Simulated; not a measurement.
Write the native input for the program that does the following.

```
Task                : single point
Functional          : PBE
Potentials or basis : all-electron LAPW, scalar-relativistic
Cutoff              : 284 eV (chosen from the basis error)
Basis error allowed : 0.001 eV/atom
k mesh              : 9 × 9 × 9
Occupations         : fermi-dirac, width 0.05 eV
Spin                : no spin polarisation
```

AlBW:

```
Al B W
1.0
     1.60080   -6.95295    0.00000
     1.60080    6.95295    0.00000
     0.00000    0.00000    3.10200
Al B W
2 2 2
Direct
  0.69731 0.30326 0.24143
  0.30022 0.70046 0.75080
  0.54296 0.46964 0.25695
  0.46237 0.53641 0.75409
  0.07641 0.89570 0.76144
  0.92074 0.09454 0.23528
```

The cell isn't the ideal one: all atoms moved at random, sigma 0.02 Å a component.

These files were run (other wordings do the same):

input.yaml

```yaml
crystal:
  lattice:
    - [1.6008, -6.95295, 0.0]
    - [1.6008, 6.95295, 0.0]
    - [0.0, 0.0, 3.102]
  atoms:
    - { symbol: Al, position: [0.69730655, 0.30326303, 0.24143251] }
    - { symbol: Al, position: [0.30022332, 0.70045526, 0.75080495] }
    - { symbol: B, position: [0.54295574, 0.46963663, 0.25695196] }
    - { symbol: B, position: [0.46236735, 0.53640701, 0.75408976] }
    - { symbol: W, position: [0.07641173, 0.89569594, 0.76144357] }
    - { symbol: W, position: [0.92073531, 0.09454213, 0.23527725] }
kpoints:
  mp_grid: { grid: [9, 9, 9] }
scf:
  occupations: { method: fermi_dirac, width: 0.05 }
hamiltonian:
  xc: pbe
  pseudopotentials: { kind: all_electron, lapw: { basis_error: 0.001 } }
output:
  forces: true
  stress: true
  eigenvalues: true
  populations: true
```

Potentials or basis: all-electron LAPW, scalar-relativistic.

Run with:

```sh
$ dft run input.yaml --threads 4 --pin off --max-ram 12288MiB --backend cpu --events-out ev --progress --plain --runs-dir out
```

It gave:

* Pressure: 5.9 GPa
* Largest force: 1.405 eV/Å
* Band gap on the k mesh: none (metal or under the smearing width)
* Loewdin charges: Al +0.04; B -0.45; W +0.50, +0.52 e

Caveat: forces of over 1 eV/Å show positions far from the minimum, so gaps and moduli don't describe the material at rest.

It took 6.2 min on 4 threads of AMD EPYC 7R43 64-Core Processor (Zen 3) (shared host), peak memory 3.5 GiB.
